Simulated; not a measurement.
# Nb2SiN2: one candidate of a structure search, part 3 of 4

Aim: relax a trial structure of Nb2SiN2 and see where it ends, then test the end with a random kick.

DFT PBE, scalar-relativistic, plane waves, PAW.

### 4 Relaxation on the finer mesh

The end of the coarse run is made exact in the group found at a tolerance of 0.06 Å and reduced to its primitive cell.

Input file input.yaml:

```yaml
crystal:
  lattice:
    - [3.1711161209, 0.0, 0.0]
    - [-1.5855580604, 2.746267119, 0.0]
    - [0.0, 0.0, 9.627295406]
  atoms:
    - { symbol: Nb, position: [0.3333333333, 0.6666666667, 0.2722827414] }
    - { symbol: Nb, position: [0.6666666667, 0.3333333333, 0.7277172586] }
    - { symbol: Si, position: [0.0, 0.0, 0.5] }
    - { symbol: "N", position: [0.3333333333, 0.6666666667, 0.8107085875] }
    - { symbol: "N", position: [0.6666666667, 0.3333333333, 0.1892914125] }
basis:
  ecutwfc: 420
kpoints:
  mp_grid: { grid: [12, 12, 4] }
hamiltonian:
  xc: pbe
scf:
  occupations: { method: gaussian, width: 0.1 }
output:
  forces: true
  stress: true
  eigenvalues: true
relax:
  adjacent_minimum: "off"
  f_tol: 0.01
  max_steps: 80
  cell: { stress_tol: 0.05 }
```

Started as:

```sh
$ dft run input.yaml --threads 1 --pin off --max-ram 2560MiB --backend cpu --events-out ev --progress --plain --runs-dir out
```

The program printed:

```text
Warning: RAYON_NUM_THREADS=1 ignored (pool sized by the plan → 1); use --threads N
Engine: dft, aarch64-unknown-linux-gnu
Pseudopotentials: kind: paw
Pseudopotential: Nb, paw, valence charge 13, recommended cutoff 420 eV (normal), Nb.paw
Pseudopotential: Si, paw, valence charge 4, recommended cutoff 420 eV (normal), Si.paw
Pseudopotential: N, paw, valence charge 5, recommended cutoff 420 eV (normal), N.paw
Functional definition: PBE
  parameter kappa = 0.804
  parameter beta = 0.06672455060314922
  exchange = pbe_x(kappa = kappa, mu = beta*pi^2/3)
  correlation = pbe_c(beta = beta)
Crystal: 5 atoms, lattice volume = 83.842 Å³
Basis set: ecut = 420 eV, 1629 PW (Γ), exchange–correlation on 48×48×144 points (8 copies of the dense FFT grid, shifted against one another)
Bands: 25, of which v1, the nominal top of the filled ones, is band 20 counted from 1 (19 counted from 0)
Symmetry: 12 space group operations
Space group: P-3m1 (ITA 164), of the structure as read, at distance tolerance 4.4e-5 Å
k-points: 69 of 576
Non-local potential: Nb, projectors of the file, l = 0: 3, l = 1: 2, l = 2: 2, l = 3: 1
Non-local potential: Si, projectors of the file, l = 0: 2, l = 1: 2, l = 2: 2
Non-local potential: N, projectors of the file, l = 0: 2, l = 1: 2, l = 2: 1
PAW form: soft (Blöchl's): semilocal exchange-correlation on the pseudo side does not see the compensation charge
PAW one-centre angular grid: Nb, 590 points (default); XC on 64 Gauss nodes
PAW one-centre angular grid: Si, 110 points (default); XC on 64 Gauss nodes
PAW one-centre angular grid: N, 110 points (default); XC on 64 Gauss nodes
Initial density: superposition of atomic densities (neutral atoms: chi_scale 0, normalization atom), corrected by the library's trained network
Initial wavefunctions: pseudopotential atomic-orbital guess
Functional: x = pbe(κ = 0.804, μ = 0.2195149727645171), c = pbe(β = 0.06672455060314922)
SCF iter   1: F=—  HF=-10510.493296 eV  |F-HF|=—  |Δ(HF+E_count)|=         —  Δρ=6.93e-3  dr2=4.94e-2  ethr=1.77e-3  ⟨swp⟩=6.5  Hψ=8377  notcnv=0
preconditioner: auto → LDOS  [metal: Δε(μ)=0.026 eV  Ē_g=7.338 eV  σ=0.100 eV  W_gap=0.14  n_scr=24 (ndim 8)  ℏωp=19.9 eV  f_vac=0.122  D(μ)=2.71/eV (n_scr^D=24)  β→1.0]
SCF iter   2: F=—  HF=-10510.489353 eV  |F-HF|=—  |Δ(HF+E_count)|=   3.94e-3  Δρ=2.43e-3  dr2=8.36e-3  ethr=1.23e-4  ⟨swp⟩=2.1  Hψ=2956  notcnv=0  defer=2
SCF iter   3: F=—  HF=-10510.488394 eV  |F-HF|=—  |Δ(HF+E_count)|=   9.59e-4  Δρ=7.43e-4  dr2=7.22e-4  ethr=2.09e-5  ⟨swp⟩=2.0  Hψ=2361  notcnv=0  defer=2
SCF iter   4: F=—  HF=-10510.488331 eV  |F-HF|=—  |Δ(HF+E_count)|=   6.30e-5  Δρ=2.35e-4  dr2=4.58e-5  ethr=1.80e-6  ⟨swp⟩=2.0  Hψ=2447  notcnv=0  defer=2
SCF iter   5: F=—  HF=-10510.488310 eV  |F-HF|=—  |Δ(HF+E_count)|=   2.05e-5  Δρ=4.76e-5  dr2=1.53e-6  ethr=1.14e-7  ⟨swp⟩=2.0  Hψ=2506  notcnv=0  defer=2
SCF iter   6: F=—  HF=-10510.488311 eV  |F-HF|=—  |Δ(HF+E_count)|=   1.01e-6  Δρ=1.62e-5  dr2=2.32e-7  ethr=3.82e-9  ⟨swp⟩=2.0  Hψ=2912  notcnv=0  defer=2
SCF iter   7: F=-10510.488311 eV  HF=-10510.488311 eV  |F-HF|=1.31e-9  |Δ(HF+E_count)|=   4.55e-8  Δρ=3.60e-6  dr2=7.66e-9  ethr=2.50e-10  ⟨swp⟩=7.8  Hψ=8175  notcnv=0
SCF 1 converged in 7 iterations: F = -10510.488311 eV  dr2 = 7.66e-9
relax step   1: F+E_penalty+E_count = -10510.48831130 eV  Δ(F+E_penalty+E_count) = +0.000e0 eV  max|allowed force component| = 3.410e-2 eV/Å  Δτ_max = 0.0000 Å  P = +0.183 GPa  Ω = 83.842 Å³  (7 SCF iters, dr2 threshold 1.00e-7 eV, accepted)
Crystal: 5 atoms, lattice volume = 84.167 Å³
Basis set: ecut = 420 eV, 1653 PW (Γ), exchange–correlation on 48×48×144 points (8 copies of the dense FFT grid, shifted against one another)
Initial density: handed on by an earlier stage of this run
Initial wavefunctions: those handed on with the density
iter 1 solved again at ethr=6.10e-6 eV; its pass at ethr=3.10e-3 eV (dr2=2.44e-3 eV) is discarded
SCF iter   1: F=—  HF=-10510.488103 eV  |F-HF|=—  |Δ(HF+E_count)|=         —  Δρ=7.67e-4  dr2=2.46e-3  ethr=6.10e-6  ⟨swp⟩=1.4  Hψ=8777  notcnv=0
preconditioner: auto → LDOS  [metal: Δε(μ)=0.028 eV  Ē_g=7.319 eV  σ=0.100 eV  W_gap=0.16  n_scr=24 (ndim 8)  ℏωp=19.8 eV  f_vac=0.124  D(μ)=2.81/eV (n_scr^D=24)  β→1.0]
SCF iter   2: F=—  HF=-10510.487835 eV  |F-HF|=—  |Δ(HF+E_count)|=   2.68e-4  Δρ=4.98e-4  dr2=3.69e-4  ethr=6.10e-6  ⟨swp⟩=2.0  Hψ=2292  notcnv=0
SCF iter   3: F=—  HF=-10510.487792 eV  |F-HF|=—  |Δ(HF+E_count)|=   4.30e-5  Δρ=1.83e-4  dr2=5.44e-5  ethr=9.23e-7  ⟨swp⟩=2.1  Hψ=2597  notcnv=0
SCF iter   4: F=—  HF=-10510.487776 eV  |F-HF|=—  |Δ(HF+E_count)|=   1.59e-5  Δρ=3.23e-5  dr2=2.39e-6  ethr=1.36e-7  ⟨swp⟩=2.1  Hψ=2254  notcnv=0
SCF iter   5: F=-10510.487776 eV  HF=-10510.487776 eV  |F-HF|=4.23e-8  |Δ(HF+E_count)|=   2.98e-7  Δρ=1.01e-5  dr2=8.65e-8  ethr=2.48e-10  ⟨swp⟩=5.0  Hψ=9115  notcnv=0
SCF 2 converged in 5 iterations: F = -10510.487776 eV  dr2 = 8.65e-8
relax step   2: F+E_penalty+E_count = -10510.48777574 eV  Δ(F+E_penalty+E_count) = +5.356e-4 eV  max|allowed force component| = 3.768e-2 eV/Å  Δτ_max = 0.0043 Å  P = -0.243 GPa  Ω = 84.167 Å³  energy of the carried Pulay correction = -4.716e-4 eV  (5 SCF iters, dr2 threshold 9.94e-8 eV, rejected (line search))
Crystal: 5 atoms, lattice volume = 84.009 Å³
iter 1 solved again at ethr=1.93e-6 eV; its pass at ethr=3.10e-3 eV (dr2=7.70e-4 eV) is discarded
SCF iter   1: F=—  HF=-10510.488349 eV  |F-HF|=—  |Δ(HF+E_count)|=         —  Δρ=5.14e-4  dr2=7.87e-4  ethr=1.93e-6  ⟨swp⟩=1.7  Hψ=8822  notcnv=0
preconditioner: auto → LDOS  [metal: Δε(μ)=0.023 eV  Ē_g=7.319 eV  σ=0.100 eV  W_gap=0.13  n_scr=24 (ndim 8)  ℏωp=19.8 eV  f_vac=0.124  D(μ)=2.78/eV (n_scr^D=24)  β→1.0]
SCF iter   2: F=—  HF=-10510.488268 eV  |F-HF|=—  |Δ(HF+E_count)|=   8.17e-5  Δρ=2.83e-4  dr2=1.16e-4  ethr=1.93e-6  ⟨swp⟩=2.0  Hψ=2300  notcnv=0
SCF iter   3: F=—  HF=-10510.488253 eV  |F-HF|=—  |Δ(HF+E_count)|=   1.47e-5  Δρ=1.09e-4  dr2=1.82e-5  ethr=2.90e-7  ⟨swp⟩=2.0  Hψ=2532  notcnv=0
SCF iter   4: F=—  HF=-10510.488244 eV  |F-HF|=—  |Δ(HF+E_count)|=   9.27e-6  Δρ=1.94e-5  dr2=7.87e-7  ethr=4.56e-8  ⟨swp⟩=2.1  Hψ=2228  notcnv=0
SCF iter   5: F=—  HF=-10510.488243 eV  |F-HF|=—  |Δ(HF+E_count)|=   3.89e-7  Δρ=5.40e-6  dr2=2.62e-8  ethr=1.97e-9  ⟨swp⟩=2.1  Hψ=2390  notcnv=0
SCF iter   6: F=—  HF=-10510.488243 eV  |F-HF|=—  |Δ(HF+E_count)|=   1.58e-9  Δρ=1.21e-6  dr2=1.76e-9  ethr=6.56e-11  ⟨swp⟩=2.0  Hψ=2505  notcnv=0
SCF iter   7: F=-10510.488243 eV  HF=-10510.488243 eV  |F-HF|=3.09e-11  |Δ(HF+E_count)|=  9.28e-11  Δρ=2.87e-7  dr2=3.94e-11  ethr=1.00e-12  ⟨swp⟩=4.2  Hψ=8261  notcnv=0
SCF 3 converged in 7 iterations: F = -10510.488243 eV  dr2 = 3.94e-11
relax step   3: F+E_penalty+E_count = -10510.48824343 eV  Δ(F+E_penalty+E_count) = +6.788e-5 eV  max|allowed force component| = 3.000e-3 eV/Å  Δτ_max = 0.0022 Å  P = +0.011 GPa  Ω = 84.009 Å³  energy of the carried Pulay correction = -2.433e-4 eV  (7 SCF iters, accepted)
Initial wavefunctions: pseudopotential atomic-orbital guess (no wavefunctions were taken with the density)
iter 1 solved again at ethr=4.89e-8 eV; its pass at ethr=3.10e-3 eV (dr2=1.96e-5 eV) is discarded
SCF iter   1: F=—  HF=-10510.488506 eV  |F-HF|=—  |Δ(HF+E_count)|=         —  Δρ=1.49e-5  dr2=1.37e-8  ethr=4.89e-8  ⟨swp⟩=4.2  Hψ=14255  notcnv=0
preconditioner: auto → LDOS  [metal: Δε(μ)=0.025 eV  Ē_g=7.321 eV  σ=0.100 eV  W_gap=0.14  n_scr=24 (ndim 8)  ℏωp=19.8 eV  f_vac=0.124  D(μ)=2.78/eV (n_scr^D=24)  β→1.0]
SCF iter   2: F=—  HF=-10510.488503 eV  |F-HF|=—  |Δ(HF+E_count)|=   3.43e-6  Δρ=4.28e-6  dr2=1.59e-8  ethr=3.43e-11  ⟨swp⟩=3.2  Hψ=3738  notcnv=0
SCF iter   3: F=—  HF=-10510.488503 eV  |F-HF|=—  |Δ(HF+E_count)|=   1.59e-8  Δρ=1.16e-6  dr2=7.89e-10  ethr=3.43e-11  ⟨swp⟩=2.0  Hψ=2509  notcnv=0
SCF iter   4: F=-10510.488503 eV  HF=-10510.488503 eV  |F-HF|=2.76e-10  |Δ(HF+E_count)|=   1.35e-8  Δρ=1.60e-7  dr2=9.35e-12  ethr=1.00e-12  ⟨swp⟩=4.9  Hψ=8231  notcnv=0
SCF 4 converged in 4 iterations: F = -10510.488503 eV  dr2 = 9.35e-12
relax step   4: F+E_penalty+E_count = -10510.48850262 eV  Δ(F+E_penalty+E_count) = -2.592e-4 eV  max|allowed force component| = 3.008e-3 eV/Å  Δτ_max = 0.0000 Å  P = +0.016 GPa  Ω = 84.009 Å³  stress off target by 2.26e-2 GPa  SCF on the basis re-selected at this cell (its energy is not comparable with the rows above)  (4 SCF iters)
basis re-selected at this cell: Δ(F+E_penalty+E_count) = -2.592e-4 eV, ΔP = +0.005 GPa vs the last step (what re-selecting the basis moved, of the pressure what is left beyond the Pulay correction that the steps carried, after the strain that the cell walked since its last selection, with what the two solves' SCF thresholds leave and, on support functions, any second-order correction that the steps lacked; it is no measure of the basis error at this ecutwfc). This SCF's stress stands 2.26e-2 GPa from its target on what of the cell is left free (relax.cell.stress_tol is 5.00e-2 GPa) and its largest allowed force component is 3.01e-3 eV/Å (relax.f_tol is 1.00e-2 eV/Å): within both
SCF converged after 4 iterations
Free energy (F): -10510.488503 eV
Harris-Foulkes:  -10510.488503 eV  (|F-HF|=2.76e-10)
Internal energy: -10510.474614 eV  (E = F + TS)
E sigma→0 (E₀):  -10510.481558 eV
Entropy (-TS):   -0.013889 eV (-2.778 meV/atom)
Fermi energy:    10.188718 eV
--- Per-component energies (eV) ---
  E_band       = -333.265172
  E_kinetic    = 1086.449255
  E_local      = -3229.194099  (includes V_loc(G=0)·N_el)
  E_nonlocal   = 352.893048
  E_hartree    = 1166.806167
  E_xc         = -525.451305
  E_vxc        = -623.860409  (∫ρ·V_xc dr)
  E_paw        = -6911.808347  (= ΣΔE_a)
  E_vpaw       = -253.165561  (= ΣTr[D̂ρ^β])
  E_aug_tail   = 0.000195  (compensation charges beyond the density's cutoff)
  E_ewald      = -2450.169528
  E_smearing   = -0.013889  (= −TS)
  E_closure    = -0.000000  (closes the sum)
  Σ components = -10510.488503   (vs F -10510.488503, Δ=0.00e0)
--- Forces (eV/Å), atoms counted from 1 ---
  atom   1  Nb    -0.00000000    -0.00000000    -0.00223883
  atom   2  Nb     0.00000000     0.00000000     0.00223883
  atom   3  Si    -0.00000000     0.00000000     0.00000000
  atom   4  N     -0.00000000     0.00000000    -0.00300786
  atom   5  N      0.00000000    -0.00000000     0.00300786
  max |Σ_I F_I| component: 3.70e-17 eV/Å
--- Stress (GPa, compression-positive) ---
        0.012518       0.000000      -0.000000
        0.000000       0.012518      -0.000000
       -0.000000      -0.000000       0.022604
  P = ⅓ Tr σ = 0.0159 GPa (0.159 kbar)
--- Band table (eV; the first three rows and the last of 69) ---
  k-point 0: bands = ["-45.4654", "-45.4652", "-21.5120", "-21.5039", "-21.3589", "-21.3589", "-21.3587", "-21.3587", "-4.6856", "-4.6158", "0.3810", "5.0002", "5.0002", "5.0086", "5.0086", "5.1446", "5.1813", "7.1663", "11.0496", "11.0496", "11.1744", "11.1744", "12.4608", "13.2297", "14.3487"]
  k-point 1: bands = ["-45.4654", "-45.4652", "-21.5118", "-21.5041", "-21.3589", "-21.3589", "-21.3588", "-21.3588", "-4.6755", "-4.6262", "0.3823", "4.9468", "4.9984", "4.9984", "5.0106", "5.0106", "5.4225", "7.1047", "11.0516", "11.0516", "11.1725", "11.1725", "12.5993", "13.1447", "14.3467"]
  k-point 2: bands = ["-45.4654", "-45.4652", "-21.5116", "-21.5043", "-21.3589", "-21.3589", "-21.3588", "-21.3588", "-4.6512", "-4.6508", "0.3836", "4.8658", "4.9969", "4.9969", "5.0120", "5.0120", "5.5516", "7.0387", "11.0536", "11.0536", "11.1704", "11.1704", "12.8830", "12.9157", "14.3447"]
  k-point 68: bands = ["-45.3817", "-45.3817", "-21.9301", "-21.9301", "-21.7714", "-21.7704", "-21.3744", "-21.3744", "-3.8145", "-3.8145", "3.7796", "5.2186", "5.7016", "5.9034", "5.9034", "6.9087", "6.9087", "7.3402", "7.8226", "7.8226", "9.9907", "10.6627", "10.6627", "11.6536", "12.8043"]
--- Relaxed structure (3 steps of the walk, 2 accepted, 1 SCFs on fresh bases) ---
  F+E_penalty+E_count = -10510.48850262 eV   max|allowed force component| = 3.008e-3 eV/Å   (the final SCF, on the basis selected at the relaxed cell)
  cell:  # Å, volume = 84.0092 Å³
    - [3.173186850289698, -2.888636928951414e-11, 2.735330307286425e-19]
    - [-1.5865934251198326, 2.7480604233200503, -1.3676651536216932e-19]
    - [8.3042789659798275e-19, -1.5815702170056135e-32, 9.63396425544371]
  atoms:
    - { symbol: Nb, position: [0.33333333333333326, 0.6666666666666665, 0.27219277832424166] }
    - { symbol: Nb, position: [0.6666666666666665, 0.33333333333333326, 0.7278072216757581] }
    - { symbol: Si, position: [-7.222237291452134e-35, -1.4960855481094893e-34, 0.4999999999999999] }
    - { symbol: N, position: [0.33333333333333326, 0.6666666666666665, 0.8104787852888863] }
    - { symbol: N, position: [0.6666666666666665, 0.33333333333333326, 0.18952121471111352] }
```

Wall time 31 s (1 thread of Arm Neoverse V2, shared host); peak memory 0.43 GiB.

Relaxation path:

```csv
step,energy from step 1 (eV/cell),largest force component (eV/Å),pressure (GPa),volume (Å³)
1,0.0000,0.0341,0.18,83.84
2,0.0005,0.0377,-0.24,84.17
3,0.0001,0.0030,0.01,84.01
4,-0.0002,0.0030,0.02,84.01
```

Step 1 is the start. Step 4 repeats the geometry before it on a plane-wave basis chosen anew for that cell, so its energy need not be comparable with the rows above. Step 2 was tried and not accepted.

|  | before | after | change |
| --- | --- | --- | --- |
| a (Å) | 3.171 | 3.173 | +0.1 % |
| b (Å) | 3.171 | 3.173 | +0.1 % |
| c (Å) | 9.627 | 9.634 | +0.1 % |
| volume (Å³/atom) | 16.77 | 16.80 | +0.2 % |
| shortest distance (Å) | 1.998 | 1.998 | 0.0 % |
| space group (0.01 Å) | P-3m1 | P-3m1 | same |

Forces and stress were held to the start's 12 operations: a distortion of lower symmetry was not tested.

### 5 The same system, input altered

Edit input.yaml of step 4 so:

```diff
@@ -17,8 +17,11 @@
   xc: pbe
+  hubbard: { sites: [{ species: Nb, l: d, u_eff: 2.0 }], double_counting: fll }
 scf:
   occupations: { method: gaussian, width: 0.1 }
+  convergence: { dr2_threshold: 0.0001 }
+  eigensolver: { kind: davidson }
 output:
   forces: true
+  eigenvalues: true
   stress: true
-  eigenvalues: true
 relax:
```

Started as:

```sh
$ dft run input.yaml --threads 1 --pin off --max-ram 2560MiB --backend cpu --events-out ev --progress --plain --runs-dir out
```

The program printed, shortened:

```text
Warning: scf.convergence.dr2_threshold = 1e-4 eV is looser than this run's default, which is 1e-7 eV or tighter. The error in the forces grows as the threshold's square root, so leave the key out unless less accurate forces are enough
Warning: relax.cell: scf.convergence.dr2_threshold = 1e-4 eV is looser than the 5e-10 eV advised for a relaxation that steers and ends on the stress (1e-10 eV for each atom of the cell: 5). What an SCF threshold leaves in a stress goes as its square root, and in the free energy as the [...]
Warning: RAYON_NUM_THREADS=1 ignored (pool sized by the plan → 1); use --threads N
[...]
  F+E_penalty+E_count = -10505.85410590 eV   max|allowed force component| = 3.523e-3 eV/Å   (the final SCF, on the basis selected at the relaxed cell)
  cell:  # Å, volume = 84.6402 Å³
    - [3.1848212954981356, -2.8992281753067656e-11, 1.052591512037913e-18]
    - [-1.5924106477239597, 2.7581361484295486, -5.262957560106702e-19]
    - [3.1955970837967755e-18, -4.123379494336064e-32, 9.635541692989435]
  atoms:
    - { symbol: Nb, position: [0.3333333333333333, 0.6666666666666665, 0.27172484292796556] }
    - { symbol: Nb, position: [0.6666666666666665, 0.33333333333333326, 0.7282751570720345] }
    - { symbol: Si, position: [1.0592614694129797e-33, 2.2441283222728346e-34, 0.5] }
    - { symbol: N, position: [0.3333333333333333, 0.6666666666666665, 0.8095710190885556] }
    - { symbol: N, position: [0.6666666666666665, 0.33333333333333326, 0.19042898091144453] }
```

It took 46 s on 1 thread of Arm Neoverse V2, shared host; peak memory 0.52 GiB.

### 6 Checking the result

The program finished normally, with warnings (filled band counts differ across k points, force scf threshold loose, stress scf threshold loose). Its log warns: «scf.convergence.dr2_threshold = 1e-4 eV is looser than this run's default, which is 1e-7 eV or tighter. The error in the forces grows as the threshold's square root ...»

Look at the input: scf.convergence.dr2_threshold is 0.0001. With so loose a criterion, "converged" says little: forces and stress carry the leftover error to first order.

The way back: delete scf.convergence.dr2_threshold (the default then holds).

| run | ending | energy change | pressure (GPa) | gap (eV) | force (eV/Å) | cycles | time |
| --- | --- | --- | --- | --- | --- | --- | --- |
| step 4 | converged | 0 | 0.0 | 0.00 | 0.00 | - | 31 s |
| altered | converged | +926.9 meV/atom (Hubbard term changed: no physical gain or loss) | 0.0 | 0.00 | 0.00 | - | 46 s |

Changing the Hubbard U, double counting of the Hubbard term, convergence setting and solver moves the energy by +926.9 meV/atom, and the final volume goes from 84.01 to 84.64 Å³. The U term adds an energy of its own, so the shift says nothing about which run is better. Cost: 46 s against 31 s.

### 7 Kick test: the unmoved cell on a coarse mesh

Input file input.yaml:

```yaml
crystal:
  lattice:
    - [3.1731868503, 0.0, 0.0]
    - [-1.5865934251, 2.7480604233, 0.0]
    - [0.0, 0.0, 19.2679285109]
  atoms:
    - { symbol: Nb, position: [0.3333333333, 0.6666666667, 0.1360963892] }
    - { symbol: Nb, position: [0.3333333333, 0.6666666667, 0.6360963892] }
    - { symbol: Nb, position: [0.6666666667, 0.3333333333, 0.3639036108] }
    - { symbol: Nb, position: [0.6666666667, 0.3333333333, 0.8639036108] }
    - { symbol: Si, position: [0.0, 0.0, 0.25] }
    - { symbol: Si, position: [0.0, 0.0, 0.75] }
    - { symbol: "N", position: [0.3333333333, 0.6666666667, 0.4052393926] }
    - { symbol: "N", position: [0.3333333333, 0.6666666667, 0.9052393926] }
    - { symbol: "N", position: [0.6666666667, 0.3333333333, 0.0947606074] }
    - { symbol: "N", position: [0.6666666667, 0.3333333333, 0.5947606074] }
basis:
  ecutwfc: 420
kpoints:
  mp_grid: { grid: [6, 6, 1] }
hamiltonian:
  xc: pbe
scf:
  occupations: { method: gaussian, width: 0.2 }
  lower_state_search: "off"
output:
  forces: true
  stress: true
  eigenvalues: true
```

Started as:

```sh
$ dft run input.yaml --threads 1 --pin off --max-ram 2560MiB --backend cpu --events-out ev --progress --plain --runs-dir out
```

The program printed, shortened:

```text
[...]
SCF converged after 7 iterations
Free energy (F): -21021.076840 eV
[...]
E sigma→0 (E₀):  -21021.029810 eV
Entropy (-TS):   -0.094060 eV (-9.406 meV/atom)
Fermi energy:    10.116804 eV
[...]
--- Forces (eV/Å), atoms counted from 1 ---
  atom   1  Nb    -0.00000000    -0.00000000     0.07605748
  atom   2  Nb    -0.00000000    -0.00000000     0.07605748
  atom   3  Nb     0.00000000     0.00000000    -0.07605748
[...]
  atom   5  Si     0.00000000     0.00000000     0.00000000
  atom   6  Si     0.00000000    -0.00000000     0.00000000
  atom   7  N     -0.00000000     0.00000000     0.01627156
  atom   8  N     -0.00000000     0.00000000     0.01627156
[...]
--- Stress (GPa, compression-positive) ---
        0.142430       0.000000      -0.000000
        0.000000       0.142430      -0.000000
       -0.000000      -0.000000      -0.377015
  P = ⅓ Tr σ = -0.0307 GPa (-0.307 kbar)
--- Band table (eV; the first three rows and the last of 7) ---
[...]
```

Wall time 3.3 s (1 thread of Arm Neoverse V2, shared host); peak memory 0.41 GiB.

The cell holds 10 atoms, 2 times the relaxed one.

(Continued in part 4 of 4.)
